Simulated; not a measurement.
# F2H4OSi2: one molecule under many settings

Aim: run F2H4OSi2 under a spread of inputs, and see what each costs and gives.

Program: an electronic-structure code, Gaussian basis. Level of theory: the settings change from run to run. These are calculated values, not measurements.

## (1) The geometry

The structure was relaxed beforehand with PBE0-D4 in a triple-zeta def2 set.

SMILES `F[SiH](F)O[SiH3]`, 9 atoms, charge 0, spin multiplicity 1.

Atoms are counted from 1 here; the program's logs count them from 0.

Bond lengths: F1–Si2 1.582 Å, Si2–F3 1.582 Å, Si2–O4 1.599 Å, Si2–H6 1.464 Å, O4–Si5 1.645 Å, Si5–H7 1.481 Å, Si5–H8 1.483 Å, Si5–H9 1.483 Å. Angles: F1–Si2–F3 106.6°, F1–Si2–O4 110.0°, F1–Si2–H6 109.5°, F3–Si2–O4 110.0°, F3–Si2–H6 109.5°, O4–Si2–H6 111.1°, Si2–O4–Si5 153.2°, O4–Si5–H7 107.6°, O4–Si5–H8 109.5°, O4–Si5–H9 109.5°, H7–Si5–H8 110.1°, H7–Si5–H9 110.1°, H8–Si5–H9 109.9°.

## (2) B3LYP/cc-pVTZ-DK

This run has atoms shaken by 0.08 Å.

in.yaml

```yaml
crystal:
  periodic: [false, false, false]
  atoms:
    - {symbol: F, position_ang: [-1.205640, 1.677585, 1.406057]}
    - {symbol: Si, position_ang: [-1.329955, 0.739700, 0.238831]}
    - {symbol: F, position_ang: [-1.355873, 1.744434, -1.156659]}
    - {symbol: O, position_ang: [-0.294829, -0.343577, -0.091143]}
    - {symbol: Si, position_ang: [1.221937, -0.839861, -0.192666]}
    - {symbol: H, position_ang: [-2.782804, 0.010455, 0.186148]}
    - {symbol: H, position_ang: [1.306070, -2.343826, -0.288139]}
    - {symbol: H, position_ang: [2.127021, -0.387614, 0.928810]}
    - {symbol: H, position_ang: [1.910316, -0.330271, -1.160857]}
basis:
  gaussian: {orbitals: cc-pVTZ-DK}
hamiltonian: {xc: {name: B3LYP}}
```

Run with:

```console
dft run in.yaml --threads 4 --pin off --events-out ev --progress --plain --max-ram 10444MiB
```

Log:

```text
Functional definition: B3LYP
  name "B3LYP"
  cite "Stephens, Devlin, Chabalowski & Frisch, J. Phys. Chem. 98, 11623 (1994) doi:10.1021/j100096a001"
  cite "Becke, Phys. Rev. A 38, 3098 (1988) doi:10.1103/PhysRevA.38.3098"
  cite "Lee, Yang & Parr, Phys. Rev. B 37, 785 (1988) doi:10.1103/PhysRevB.37.785"
  cite "Vosko, Wilk & Nusair, Can. J. Phys. 58, 1200 (1980) doi:10.1139/p80-159"
  parameter a0 = 0.2
  parameter ax = 0.72
  parameter ac = 0.81
  exchange = (1 - a0 - ax)*slater_x + ax*b88_x + a0*exact_x
  correlation = (1 - ac)*vwn_rpa_c + ac*lyp_c
1269 factors; their error is unknown
mean field evaluation 1: about -23342.7314 eV, gradient 7.1e1 eV
mean field evaluation 2: about -23330.8685 eV, gradient 1.1e2 eV
mean field evaluation 4: about -23349.7037 eV, gradient 5.6e0 eV
mean field evaluation 8: about -23349.7444 eV, gradient 9.1e-2 eV
mean field -23349.77358572 eV, -858.0883522303 hartree, gradient 5.9e-5 eV, S^2 0.000000; 0 other end points of the search recorded, 0 dependent functions left out
reference -23349.77385592 eV, -858.0883621598 hartree; 29, 29 occupied and 185, 185 virtual orbitals, 1269 factors
Total energy: -23349.77385592 eV, -858.0883621598 hartree
Relativity: scalar
```

Run time: 2.9 s. Hardware: 4 threads of Intel Xeon Platinum 8375C at 2.90GHz, shared host; peak memory 0.42 GiB.

## (3) rPW86-PBE/STO-3G

Set apart from the defaults: charge -1, multiplicity 2, density fitting with def2-universal-jkfit, a grid of angular degree 23.

in.yaml

```yaml
crystal:
  periodic: [false, false, false]
  atoms:
    - {symbol: F, position_ang: [-1.121171, 1.581541, 1.457894]}
    - {symbol: Si, position_ang: [-1.359508, 0.734497, 0.143377]}
    - {symbol: F, position_ang: [-1.297576, 1.750715, -1.067293]}
    - {symbol: O, position_ang: [-0.214911, -0.371873, -0.010698]}
    - {symbol: Si, position_ang: [1.351536, -0.853143, -0.152543]}
    - {symbol: H, position_ang: [-2.685731, 0.117153, 0.194655]}
    - {symbol: H, position_ang: [1.359212, -2.331347, -0.246793]}
    - {symbol: H, position_ang: [2.114232, -0.413696, 1.040930]}
    - {symbol: H, position_ang: [1.942318, -0.260248, -1.376730]}
basis:
  gaussian: {orbitals: STO-3G, fitting: {mean_field: def2-universal-jkfit}, final_grid: {core_spheres: 8, valence_spheres: 7, degree: 23}}
total_charge: -1
magnetization: {spin_polarized: true, initial_magnetization: 1}
hamiltonian: {xc: {name: rPW86-PBE}}
```

Same command.

Log:

```text
Functional definition: rPW86-PBE
  name "rPW86-PBE"
  cite "Murray, Lee & Langreth, J. Chem. Theory Comput. 5, 2754 (2009) doi:10.1021/ct900365q"
  cite "Perdew, Burke & Ernzerhof, Phys. Rev. Lett. 77, 3865 (1996) doi:10.1103/PhysRevLett.77.3865"
  parent pbe
  exchange = rpw86_x
  correlation = pbe_c
559 factors; integrals over basis functions are off by at most 7.5e-3 eV
mean field evaluation 1: about -23024.5597 eV, gradient 2.1e1 eV
mean field evaluation 2: about -23022.9797 eV, gradient 2.5e1 eV
mean field evaluation 4: about -23029.9637 eV, gradient 2.0e0 eV
mean field evaluation 8: about -23030.0051 eV, gradient 1.2e-1 eV
mean field evaluation 16: about -23030.0054 eV, gradient 1.8e-5 eV
mean field -23030.00536630 eV, -846.3370869133 hartree, gradient 1.8e-5 eV, S^2 0.750884; 1 other end points of the search recorded, 0 dependent functions left out
reference -23030.00541381 eV, -846.3370886593 hartree; 30, 29 occupied and 7, 8 virtual orbitals, 559 factors
Total energy: -23030.00541381 eV, -846.3370886593 hartree
```

Wall time 0.91 s (4 threads of Intel Xeon Platinum 8375C at 2.90GHz, shared host); peak memory 0.42 GiB.

⟨S²⟩ 0.751.

## (4) r2SCAN50/def2-mTZVPP

Set apart from the defaults: atoms shaken by 0.15 Å, high accuracy.

in.yaml

```yaml
crystal:
  periodic: [false, false, false]
  atoms:
    - {symbol: F, position_ang: [-1.068934, 1.695953, 1.206614]}
    - {symbol: Si, position_ang: [-1.403465, 0.659145, 0.230280]}
    - {symbol: F, position_ang: [-1.244837, 1.491985, -1.038906]}
    - {symbol: O, position_ang: [0.021961, -0.291095, 0.285792]}
    - {symbol: Si, position_ang: [1.327692, -0.881732, -0.057776]}
    - {symbol: H, position_ang: [-2.750487, 0.142152, 0.355340]}
    - {symbol: H, position_ang: [1.378986, -2.252071, -0.229192]}
    - {symbol: H, position_ang: [2.408993, -0.521712, 0.823691]}
    - {symbol: H, position_ang: [1.930688, -0.201829, -1.749964]}
basis:
  gaussian: {orbitals: def2-mTZVPP}
hamiltonian: {xc: {name: r2SCAN50}}
accuracy: high
output: {forces: true}
```

Launched as before.

Log, cut to the lines that bear on the results:

```text
Functional definition: r2SCAN50
  name "r2SCAN50"
  cite "Bursch, Neugebauer, Ehlert & Grimme, J. Chem. Phys. 156, 134105 (2022) doi:10.1063/5.0086040"
  cite "Furness, Kaplan, Ning, Perdew & Sun, J. Phys. Chem. Lett. 11, 8208 (2020) doi:10.1021/acs.jpclett.0c02405"
  cite "Furness, Kaplan, Ning, Perdew & Sun, J. Phys. Chem. Lett. 11, 9248 (2020) doi:10.1021/acs.jpclett.0c03077"
  parent r2scan
[...]
2868 factors; integrals over basis functions are off by at most 3.5e-9 eV
[...]
mean field -23301.25803686 eV, -856.3054386945 hartree, gradient 5.4e-8 eV, S^2 0.000000; 0 other end points of the search recorded, 0 dependent functions left out
[...]
reference -23301.25803749 eV, -856.3054387179 hartree; 29, 29 occupied and 117, 117 virtual orbitals, 2868 factors
Total energy: -23301.25803749 eV, -856.3054387179 hartree
Atom 0 at    -1.068934     1.695953     1.206614 Å, force     0.539850     3.615691     4.826212 eV/Å
Atom 1 at    -1.403465     0.659145     0.230280 Å, force     2.627290    -4.077904    -2.399086 eV/Å
Atom 2 at    -1.244837     1.491985    -1.038906 Å, force    -0.397548     0.320597    -2.385114 eV/Å
Atom 3 at     0.021961    -0.291095     0.285792 Å, force    -9.367484     3.393894     1.723785 eV/Å
Atom 4 at     1.327692    -0.881732    -0.057776 Å, force     7.487151     0.317220    -5.187049 eV/Å
Atom 5 at    -2.750487     0.142152     0.355340 Å, force     0.239091    -0.554239     0.084447 eV/Å
Atom 6 at     1.378986    -2.252071    -0.229192 Å, force    -0.296715    -2.117038    -0.166457 eV/Å
Atom 7 at     2.408993    -0.521712     0.823691 Å, force     0.290533     0.273315     0.597019 eV/Å
Atom 8 at     1.930688    -0.201829    -1.749964 Å, force    -1.122168    -1.171536     2.906242 eV/Å
Dipole moment:    -0.591391    -0.287027     0.317538 e Å
```

Wall time 13 s (4 threads of Intel Xeon Platinum 8375C at 2.90GHz, shared host); peak memory 0.76 GiB.

Largest force 10.111 eV/Å, dipole 3.51 D.

## (5) MP2/def2-mTZVPP

This run has charge +1, multiplicity 2.

in.yaml

```yaml
crystal:
  periodic: [false, false, false]
  atoms:
    - {symbol: F, position_ang: [-1.121171, 1.581541, 1.457894]}
    - {symbol: Si, position_ang: [-1.359508, 0.734497, 0.143377]}
    - {symbol: F, position_ang: [-1.297576, 1.750715, -1.067293]}
    - {symbol: O, position_ang: [-0.214911, -0.371873, -0.010698]}
    - {symbol: Si, position_ang: [1.351536, -0.853143, -0.152543]}
    - {symbol: H, position_ang: [-2.685731, 0.117153, 0.194655]}
    - {symbol: H, position_ang: [1.359212, -2.331347, -0.246793]}
    - {symbol: H, position_ang: [2.114232, -0.413696, 1.040930]}
    - {symbol: H, position_ang: [1.942318, -0.260248, -1.376730]}
basis:
  gaussian: {orbitals: def2-mTZVPP}
total_charge: 1
magnetization: {spin_polarized: true, initial_magnetization: 1}
hamiltonian: {xc: {name: HF}}
correlation: {method: mp2}
```

Launched as before.

Log, cut to the lines that bear on the results:

```text
Functional definition: HF
  name "HF"
  cite "Fock, Z. Phys. 61, 126 (1930) doi:10.1007/BF01340294"
  parent pbe
[...]
1325 factors; integrals over basis functions are off by at most 1.7e-3 eV
[...]
mean field -23235.39264738 eV, -853.8849302765 hartree, gradient 6.2e-6 eV, S^2 0.769379; 9 other end points of the search recorded, 0 dependent functions left out
13 core orbitals not correlated: weight in the atoms' cores, before any rotation towards them, 1.000 or more for the frozen orbitals, at most 0.000 for the correlated occupied ones
reference -23235.39264738 eV, -853.8849302765 hartree; 16, 15 occupied and 117, 118 virtual orbitals, 1325 factors
second order -21.22028447 eV of doubles, -0.00000000 eV of singles
Total energy: -23256.61293185 eV, -854.6647613472 hartree
```

It took 33 s on 4 threads of Intel Xeon Platinum 8375C at 2.90GHz, shared host; peak memory 0.48 GiB.

⟨S²⟩ 0.769.

## (6) revPBE0/aug-cc-pVDZ

Options: charge -1, multiplicity 2, a grid of angular degree 11.

Changes to in.yaml since step 5:

```diff
@@ -13,6 +13,6 @@
 basis:
-  gaussian: {orbitals: def2-mTZVPP}
-total_charge: 1
+  gaussian: {orbitals: aug-cc-pVDZ, final_grid: {core_spheres: 5, valence_spheres: 4, degree: 11}}
+total_charge: -1
 magnetization: {spin_polarized: true, initial_magnetization: 1}
-hamiltonian: {xc: {name: HF}}
-correlation: {method: mp2}
+hamiltonian: {xc: {name: revPBE0}}
+output: {forces: true}
```

The command is unchanged.

Log, cut to the lines that bear on the results:

```text
Functional definition: revPBE0
  name "revPBE0"
  cite "Zhang & Yang, Phys. Rev. Lett. 80, 890 (1998) doi:10.1103/PhysRevLett.80.890"
  cite "Adamo & Barone, J. Chem. Phys. 110, 6158 (1999) doi:10.1063/1.478522"
  cite "Perdew, Burke & Ernzerhof, Phys. Rev. Lett. 77, 3865 (1996) doi:10.1103/PhysRevLett.77.3865"
[...]
1529 factors; integrals over basis functions are off by at most 6.4e-4 eV
[...]
mean field -23299.58367395 eV, -856.2439069927 hartree, gradient 1.1e-6 eV, S^2 0.750058; 20 other end points of the search recorded, 0 dependent functions left out
[...]
reference -23299.58371277 eV, -856.2439084193 hartree; 30, 29 occupied and 129, 130 virtual orbitals, 1529 factors
Total energy: -23299.58371277 eV, -856.2439084193 hartree
Atom 0 at    -1.121171     1.581541     1.457894 Å, force     0.101827     1.063642     1.625118 eV/Å
Atom 1 at    -1.359508     0.734497     0.143377 Å, force    -0.703957    -1.320945    -0.039275 eV/Å
Atom 2 at    -1.297576     1.750715    -1.067293 Å, force    -0.115297     1.269190    -1.468693 eV/Å
Atom 3 at    -0.214911    -0.371873    -0.010698 Å, force    -0.978121    -0.343709     0.046599 eV/Å
Atom 4 at     1.351536    -0.853143    -0.152543 Å, force     1.820458    -0.720849    -0.175472 eV/Å
Atom 5 at    -2.685731     0.117153     0.194655 Å, force    -0.235124    -0.020853     0.015211 eV/Å
Atom 6 at     1.359212    -2.331347    -0.246793 Å, force    -0.117734    -0.241920    -0.008090 eV/Å
Atom 7 at     2.114232    -0.413696     1.040930 Å, force     0.131515     0.141114     0.254466 eV/Å
Atom 8 at     1.942318    -0.260248    -1.376730 Å, force     0.096433     0.174331    -0.249864 eV/Å
Dipole moment:    -2.279499     1.626004     0.270440 e Å
```

It took 45 s on 4 threads of Intel Xeon Platinum 8375C at 2.90GHz, shared host; peak memory 0.73 GiB.

Largest force 1.966 eV/Å, ⟨S²⟩ 0.750.

## (7) PBE/def2-SVP

This run has a grid of angular degree 23, a point charge of 1.00 e beside it, D3(BJ) dispersion, the search for lower states set to full.

Changes to in.yaml since step 6:

```diff
@@ -13,6 +13,4 @@
 basis:
-  gaussian: {orbitals: aug-cc-pVDZ, final_grid: {core_spheres: 5, valence_spheres: 4, degree: 11}}
-total_charge: -1
-magnetization: {spin_polarized: true, initial_magnetization: 1}
-hamiltonian: {xc: {name: revPBE0}}
-output: {forces: true}
+  gaussian: {orbitals: def2-SVP, final_grid: {core_spheres: 8, valence_spheres: 7, degree: 23}, point_charges: [{charge: 1.00, position_ang: [4.892, -0.640, 0.077]}]}
+hamiltonian: {xc: {name: PBE}, dispersion: d3bj}
+scf: {lower_state_search: full}
```

The command is unchanged.

Log:

```text
Functional definition: PBE
  name "PBE"
  cite "Perdew, Burke & Ernzerhof, Phys. Rev. Lett. 77, 3865 (1996) doi:10.1103/PhysRevLett.77.3865"
  parent pbe
  parameter kappa = 0.804
  parameter beta = 0.06672455060314922
  exchange = pbe_x(kappa = kappa, mu = beta*pi^2/3)
  correlation = pbe_c(beta = beta)
1063 factors; their error is unknown
mean field evaluation 1: about -23272.8715 eV, gradient 6.5e1 eV
mean field evaluation 2: about -23250.6977 eV, gradient 1.3e2 eV
mean field evaluation 4: about -23279.6539 eV, gradient 9.5e0 eV
mean field evaluation 8: about -23279.7941 eV, gradient 4.2e-2 eV
mean field evaluation 16: about -23279.7116 eV, gradient 1.7e-5 eV
mean field -23279.71162066 eV, -855.5136225038 hartree, gradient 1.7e-5 eV, S^2 0.000000; 0 other end points of the search recorded, 0 dependent functions left out
reference -23279.71165148 eV, -855.5136236365 hartree; 29, 29 occupied and 69, 69 virtual orbitals, 1063 factors
Total energy: -23279.87827519 eV, -855.5197469449 hartree
```

It took 0.85 s on 4 threads of Intel Xeon Platinum 8375C at 2.90GHz, shared host; peak memory 0.42 GiB.

## (8) SVWN5/def2-mTZVPP

Options: charge +1, multiplicity 2, the search for lower states set to light.

Changes to in.yaml since step 7:

```diff
@@ -13,4 +13,7 @@
 basis:
-  gaussian: {orbitals: def2-SVP, final_grid: {core_spheres: 8, valence_spheres: 7, degree: 23}, point_charges: [{charge: 1.00, position_ang: [4.892, -0.640, 0.077]}]}
-hamiltonian: {xc: {name: PBE}, dispersion: d3bj}
-scf: {lower_state_search: full}
+  gaussian: {orbitals: def2-mTZVPP}
+total_charge: 1
+magnetization: {spin_polarized: true, initial_magnetization: 1}
+hamiltonian: {xc: {name: SVWN5}}
+scf: {lower_state_search: light}
+output: {forces: true}
```

The command is unchanged.

Log, cut to the lines that bear on the results:

```text
Functional definition: SVWN5
  name "SVWN5"
  cite "Dirac, Proc. Camb. Phil. Soc. 26, 376 (1930) doi:10.1017/S0305004100016108"
  cite "Slater, Phys. Rev. 81, 385 (1951) doi:10.1103/PhysRev.81.385"
  cite "Vosko, Wilk & Nusair, Can. J. Phys. 58, 1200 (1980) doi:10.1139/p80-159"
[...]
1175 factors; their error is unknown
[...]
mean field -23186.88551602 eV, -852.1023260782 hartree, gradient 9.8e-6 eV, S^2 0.751757; 6 other end points of the search recorded, 0 dependent functions left out
[...]
reference -23186.88555492 eV, -852.1023275076 hartree; 29, 28 occupied and 117, 118 virtual orbitals, 1175 factors
Total energy: -23186.88555492 eV, -852.1023275076 hartree
Atom 0 at    -1.121171     1.581541     1.457894 Å, force     0.000952    -0.427998    -0.197203 eV/Å
Atom 1 at    -1.359508     0.734497     0.143377 Å, force    -0.273368     2.265105     0.173566 eV/Å
Atom 2 at    -1.297576     1.750715    -1.067293 Å, force     0.025402    -0.450840     0.135584 eV/Å
Atom 3 at    -0.214911    -0.371873    -0.010698 Å, force     1.107011    -0.689624    -0.126403 eV/Å
Atom 4 at     1.351536    -0.853143    -0.152543 Å, force    -0.175190     1.308442     0.095154 eV/Å
Atom 5 at    -2.685731     0.117153     0.194655 Å, force    -0.613502    -0.615212     0.001986 eV/Å
Atom 6 at     1.359212    -2.331347    -0.246793 Å, force     0.057012    -1.025483    -0.069037 eV/Å
Atom 7 at     2.114232    -0.413696     1.040930 Å, force    -0.017262    -0.223885     0.652067 eV/Å
Atom 8 at     1.942318    -0.260248    -1.376730 Å, force    -0.111055    -0.140506    -0.665715 eV/Å
Dipole moment:     0.703250    -1.077519    -0.121170 e Å
```

Wall time 11 s (4 threads of Intel Xeon Platinum 8375C at 2.90GHz, shared host); peak memory 0.42 GiB.

Largest force 2.288 eV/Å, ⟨S²⟩ 0.752.

## (9) revPBE/aug-cc-pVTZ

This run has unrestricted orbitals, D4 dispersion.

Changes to in.yaml since step 8:

```diff
@@ -13,7 +13,4 @@
 basis:
-  gaussian: {orbitals: def2-mTZVPP}
-total_charge: 1
-magnetization: {spin_polarized: true, initial_magnetization: 1}
-hamiltonian: {xc: {name: SVWN5}}
-scf: {lower_state_search: light}
-output: {forces: true}
+  gaussian: {orbitals: aug-cc-pVTZ}
+magnetization: {spin_polarized: true, initial_magnetization: 0}
+hamiltonian: {xc: {name: revPBE}, dispersion: d4}
```

The command is unchanged.

Log:

```text
Functional definition: revPBE
  name "revPBE"
  cite "Zhang & Yang, Phys. Rev. Lett. 80, 890 (1998) doi:10.1103/PhysRevLett.80.890"
  cite "Perdew, Burke & Ernzerhof, Phys. Rev. Lett. 77, 3865 (1996) doi:10.1103/PhysRevLett.77.3865"
  parameter kappa = 1.245
  parameter beta = 0.06672455060314922
  exchange = pbe_x(kappa = kappa, mu = beta*pi^2/3)
  correlation = pbe_c(beta = beta)
1555 factors; their error is unknown
mean field evaluation 1: about -23295.5453 eV, gradient 5.5e1 eV
mean field evaluation 2: about -23260.2999 eV, gradient 1.1e2 eV
mean field evaluation 4: about -23304.1976 eV, gradient 1.1e1 eV
mean field evaluation 8: about -23304.5279 eV, gradient 2.3e-1 eV
mean field evaluation 16: about -23304.4969 eV, gradient 2.6e-4 eV
mean field -23304.49694082 eV, -856.4244662198 hartree, gradient 7.0e-6 eV, S^2 0.000000; 0 other end points of the search recorded, 0 dependent functions left out
reference -23304.49702573 eV, -856.4244693402 hartree; 29, 29 occupied and 301, 301 virtual orbitals, 1555 factors
Total energy: -23305.05268886 eV, -856.4448895837 hartree
```

It took 8.5 s on 4 threads of Intel Xeon Platinum 8375C at 2.90GHz, shared host; peak memory 0.67 GiB.

⟨S²⟩ 0.000.

## (10) RPA/def2-SVPD

Set apart from the defaults: charge +1, multiplicity 2, high accuracy.

Changes to in.yaml since step 9:

```diff
@@ -13,4 +13,7 @@
 basis:
-  gaussian: {orbitals: aug-cc-pVTZ}
-magnetization: {spin_polarized: true, initial_magnetization: 0}
-hamiltonian: {xc: {name: revPBE}, dispersion: d4}
+  gaussian: {orbitals: def2-SVPD}
+total_charge: 1
+magnetization: {spin_polarized: true, initial_magnetization: 1}
+hamiltonian: {xc: {name: HF}}
+correlation: {method: rpa}
+accuracy: high
```

The command is unchanged.

Log, cut to the lines that bear on the results:

```text
Functional definition: HF
  name "HF"
  cite "Fock, Z. Phys. 61, 126 (1930) doi:10.1007/BF01340294"
  parent pbe
[...]
2920 factors; integrals over basis functions are off by at most 3.7e-9 eV
[...]
mean field -23220.67093021 eV, -853.3439171491 hartree, gradient 2.2e-8 eV, S^2 0.773577; 12 other end points of the search recorded, 0 dependent functions left out
13 core orbitals not correlated: weight in the atoms' cores, before any rotation towards them, 1.000 or more for the frozen orbitals, at most 0.000 for the correlated occupied ones
reference -23220.67093021 eV, -853.3439171491 hartree; 16, 15 occupied and 120, 121 virtual orbitals, 2920 factors
Total energy: -23243.81111430 eV, -854.1943032296 hartree
```

Wall time 45 s (4 threads of Intel Xeon Platinum 8375C at 2.90GHz, shared host); peak memory 0.8 GiB.

⟨S²⟩ 0.774.

## (11) The runs in one table

```tsv
level	charge	multiplicity	geometry	functions	energy (eV)	time
B3LYP/cc-pVTZ-DK	0	1	shaken	214	-23349.774	2.9 s
rPW86-PBE/STO-3G	-1	2	relaxed	37	-23030.005	0.91 s
r2SCAN50/def2-mTZVPP	0	1	shaken	146	-23301.258	13 s
MP2/def2-mTZVPP	1	2	relaxed	146	-23256.613	33 s
revPBE0/aug-cc-pVDZ	-1	2	relaxed	159	-23299.584	45 s
PBE/def2-SVP	0	1	relaxed, point charge	98	-23279.878	0.85 s
SVWN5/def2-mTZVPP	1	2	relaxed	146	-23186.886	11 s
revPBE/aug-cc-pVTZ	0	1	relaxed	330	-23305.053	8.5 s
RPA/def2-SVPD	1	2	relaxed	149	-23243.811	45 s
```

## (12) Summary of results

```
quantity                      value
    runs                          9
quickest       PBE/def2-SVP, 0.85 s
 slowest  revPBE0/aug-cc-pVDZ, 45 s
```

**Reading.** The runs differ in state or geometry as well as level, so their energies can't be set against each other. Run time spans a factor of 53, from PBE/def2-SVP to revPBE0/aug-cc-pVDZ. The jobs differ in tasks and options as well as level.
